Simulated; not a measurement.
# Mn3Sn: a series of runs

Runs on Mn3Sn, each read by itself: gap and moments.

Program: an electronic-structure code. Level of theory: DFT at more than one level, as each input shows. These are calculated values, not measurements.

2 further runs of the same task are left out: 2 set aside as unsound or not needed.

**1. The structure to begin with**

It takes space group P6_3/mmc (No. 194, hexagonal). Conventional cell: a = 5.580 Å, b = 5.580 Å, c = 4.468 Å, α = 90.00°, β = 90.00°, γ = 120.00°. Mn (site symmetry mm2) is surrounded by 8 Mn at 2.69 to 2.89 Å and 4 Sn at 2.79 Å. Sn (site symmetry -6m2) has 12 Mn at 2.79 Å as nearest neighbours.

Structure file:

```cif
data_structure
_symmetry_space_group_name_H-M 'P 1'
_symmetry_Int_Tables_number 1
_cell_length_a 5.5797
_cell_length_b 5.5797
_cell_length_c 4.4679
_cell_angle_alpha 90.000
_cell_angle_beta 90.000
_cell_angle_gamma 120.000
_cell_volume 120.47
loop_
_atom_site_label
_atom_site_type_symbol
_atom_site_fract_x
_atom_site_fract_y
_atom_site_fract_z
_atom_site_occupancy
Mn1 Mn 0.83941 0.67882 0.25000 1
Mn2 Mn 0.16059 0.83941 0.75000 1
Mn3 Mn 0.32118 0.16059 0.25000 1
Mn4 Mn 0.16059 0.32118 0.75000 1
Mn5 Mn 0.83941 0.16059 0.25000 1
Mn6 Mn 0.67882 0.83941 0.75000 1
Sn1 Sn 0.33333 0.66667 0.25000 1
Sn2 Sn 0.66667 0.33333 0.75000 1
```

**2. Level of theory: DFT r2SCAN, scalar-relativistic, plane waves, PAW, at the base's geometry**

input.yaml

```yaml
crystal:
  lattice:
    - [5.5797357678, 0.0, 0.0]
    - [-2.7898678839, 4.8321929213, 0.0]
    - [0.0, 0.0, 4.4679424311]
  atoms:
    - { symbol: Mn, position: [0.839410647, 0.678821294, 0.25], spin: 4.0 }
    - { symbol: Mn, position: [0.160589353, 0.839410647, 0.75], spin: 4.0 }
    - { symbol: Mn, position: [0.321178706, 0.160589353, 0.25], spin: 4.0 }
    - { symbol: Mn, position: [0.160589353, 0.321178706, 0.75], spin: 4.0 }
    - { symbol: Mn, position: [0.839410647, 0.160589353, 0.25], spin: 4.0 }
    - { symbol: Mn, position: [0.678821294, 0.839410647, 0.75], spin: 4.0 }
    - { symbol: Sn, position: [0.3333333333, 0.6666666667, 0.25] }
    - { symbol: Sn, position: [0.6666666667, 0.3333333333, 0.75] }
basis:
  ecutwfc: 500
kpoints:
  mp_grid: { grid: [6, 6, 8] }
  band_path:
    path:
      - [[0.0, 0.0, 0.0], [0.5, 0.0, 0.0], [0.33333333, 0.33333333, 0.0], [0.0, 0.0, 0.0], [0.0, 0.0, 0.5], [0.5, 0.0, 0.5], [0.33333333, 0.33333333, 0.5], [0.0, 0.0, 0.5]]
      - [[0.5, 0.0, 0.5], [0.5, 0.0, 0.0]]
      - [[0.33333333, 0.33333333, 0.5], [0.33333333, 0.33333333, 0.0]]
    npoints: 14
hamiltonian:
  xc: r2scan
scf:
  occupations: { method: gaussian, width: 0.1 }
  n_extra_bands: 20
output:
  forces: true
  stress: true
  eigenvalues: true
  populations: true
  dos: { projected: true, de: 0.02, nscf_kmesh: { grid: [9, 9, 12] } }
  bader: true
  write_density: true
  write_potential: true
  elf: true
  volumetric_format: npy
magnetization:
  spin_polarized: true
```

The run is started by

```sh
dft run input.yaml --threads 2 --pin off --max-ram 5120MiB --backend cpu --events-out ev --progress --plain --runs-dir out
```

Standard output (excerpt; [...] marks lines left out):

```text
Warning: the band count 79 (scf.n_extra_bands) hosts the net moment |M| = 24.0000 μB (N_el = 118) but caps the reachable moment at 2·n_bands − N_el = 40.0000 μB, below the 86 bands that the automatic rule leaves for it — a moment growing past the seed, or the majority channel's smearing [...]
Warning: RAYON_NUM_THREADS=2 ignored (pool sized by the plan → 2); use --threads N
scf.n_extra_bands = 20 over 59 filled bands (N_el = 118.0): the run solves 79 bands
[...]
Pseudopotentials: kind: paw
Pseudopotential: Mn, paw, valence charge 15, recommended cutoff 500 eV (meta_gga), Mn.paw
Pseudopotential: Sn, paw, valence charge 14, recommended cutoff 500 eV (meta_gga), Sn.paw
Functional definition: r2SCAN
[...]
Crystal: 8 atoms, lattice volume = 120.466 Å³
Basis set: ecut = 500 eV, 3023 PW (Γ), exchange–correlation on 180×180×144 points (64 copies of the dense FFT grid, shifted against one another)
[...]
WARN: an SCF from ferrimagnetic starting moments (-4.00, 4.00, 4.00, -4.00, 4.00, 4.00, 0.00, 0.00 Bohr magnetons, atom by atom) was not made, by what the run has read of turns of its moments that order reads lower: the deck asks for what bars it, or types moments that do [...]
--- Stress (GPa, compression-positive) ---
        7.645387       0.000000       0.000000
        0.000000       7.645387       0.000000
        0.000000       0.000000       7.398379
  P = ⅓ Tr σ = 7.5631 GPa (75.631 kbar)
--- Band table (eV; the first three rows and the last of 70) ---
[...]
--- Löwdin populations: 8 sites ---
  site symbol       q [e]    m [muB]
     0     Mn     14.5274     3.6473
     1     Mn     14.5274     3.6473
     2     Mn     14.5274     3.6473
     3     Mn     14.5274     3.6473
     4     Mn     14.5274     3.6473
     5     Mn     14.5274     3.6473
     6     Sn     14.8396    -0.3986
     7     Sn     14.8396    -0.3986
  spilling = 0.009803 (of n_electrons = 118.000000)
--- Bader charges: 8 sites ---
  site symbol  charge [e]  shift [e]    m [muB]
     0     Mn      0.1744     0.0000     3.5687
     1     Mn      0.1744     0.0000     3.5687
     2     Mn      0.1744     0.0000     3.5687
     3     Mn      0.1744     0.0000     3.5687
     4     Mn      0.1744     0.0000     3.5687
     5     Mn      0.1744     0.0000     3.5687
     6     Sn     -0.5231     0.0001    -0.2851
     7     Sn     -0.5231     0.0001    -0.2851
  estimated error of the sums over rays = 3.9e-4 e
```

Caution: the run may have ended on a state that is not the lowest.

Wall time 4.1 min (2 threads of Arm Neoverse V1, shared host); peak memory 1.7 GiB.

Density in a lattice plane of the grid's cell (edges 5.58 and 5.58 Å, at 0.250 of the third edge), which holds Mn and Sn.

Ten even steps from '0' (0.18 e/Å³) to '9' (24.87 e/Å³):
```
000000000000000000000000
000000000000000000000000
000000000000000000000000
000000000000000000000110
000000012221000000014541
000000135421000000159841
000000255410000000379620
000001233100000001344200
000000111000000000110000
000000000000000000000000
000000000000000000000000
000000000000000000000000
000000000000000000000000
000000000000000000000000
000000013320000000002331
000000258630000000147741
000001499520000000379730
000002464200000001365310
000001221000000000121000
000000000000000000000000
```
Columns run along the first of these edges and rows up along the second, over one cell in 24 and 20 even steps from the bottom left corner. Atoms in the plane (fractional): Mn at (0.84, 0.68), Mn at (0.32, 0.16), Mn at (0.84, 0.16), Sn at (0.33, 0.67).

ELF in the same plane.

Values, 12 rows by 12 columns:
```
0.19 0.25 0.24 0.27 0.35 0.35 0.35 0.37 0.27 0.24 0.23 0.19
0.20 0.24 0.47 0.39 0.29 0.25 0.29 0.40 0.47 0.24 0.22 0.33
0.29 0.27 0.39 0.25 0.05 0.05 0.25 0.39 0.27 0.29 0.72 0.72
0.16 0.35 0.29 0.05 0.00 0.06 0.29 0.35 0.18 0.67 0.88 0.66
0.22 0.35 0.25 0.05 0.06 0.25 0.35 0.23 0.25 0.62 0.61 0.26
0.35 0.35 0.29 0.25 0.29 0.35 0.35 0.20 0.16 0.22 0.16 0.20
0.22 0.37 0.40 0.39 0.35 0.23 0.20 0.29 0.33 0.32 0.28 0.20
0.16 0.27 0.47 0.27 0.18 0.25 0.16 0.33 0.50 0.32 0.18 0.25
0.29 0.24 0.24 0.29 0.67 0.62 0.22 0.32 0.32 0.22 0.62 0.67
0.20 0.23 0.22 0.72 0.88 0.61 0.16 0.28 0.18 0.62 0.88 0.71
0.19 0.19 0.33 0.72 0.66 0.26 0.20 0.20 0.25 0.67 0.71 0.34
0.34 0.19 0.20 0.29 0.16 0.22 0.35 0.22 0.16 0.29 0.20 0.19
```
Columns run along the first of these edges and rows up along the second, over one cell in 12 and 12 even steps from the bottom left corner. Atoms in the plane (fractional): Mn at (0.84, 0.68), Mn at (0.32, 0.16), Mn at (0.84, 0.16), Sn at (0.33, 0.67).

Both are smooth fields of the valence electrons: close to the nuclei they are not physical.

Spin density (up less down) in a lattice plane of the grid's cell (edges 5.58 and 5.58 Å, at 0.250 of the third edge), which holds Mn and Sn.

Ten even steps from '0' (-0.03 e/Å³) to '9' (6.35 e/Å³):
```
000000000000000000000000
000000000000000000000000
000000000000000000000000
000000000000000000001111
000000000000000000013531
000000000000000000158841
000000000000000001378620
000000000000000001243200
000000000000000000110000
000000000000000000000000
000000000000000000000000
000000000000000000000000
000000000000000000000000
000000000100000000000010
000000013321000000012331
000000258631000000137741
000001499520000000279730
000002464200000001365310
000001221000000001121000
000000000000000000000000
```
Columns run along the first of these edges and rows up along the second, over one cell in 24 and 20 even steps from the bottom left corner. Atoms in the plane (fractional): Mn at (0.84, 0.68), Mn at (0.32, 0.16), Mn at (0.84, 0.16), Sn at (0.33, 0.67).

Maxima of ELF outside the ion cores: 0.53 between the atoms, 1.9 Å from Mn.

(Part 1 of 3 ends here.)
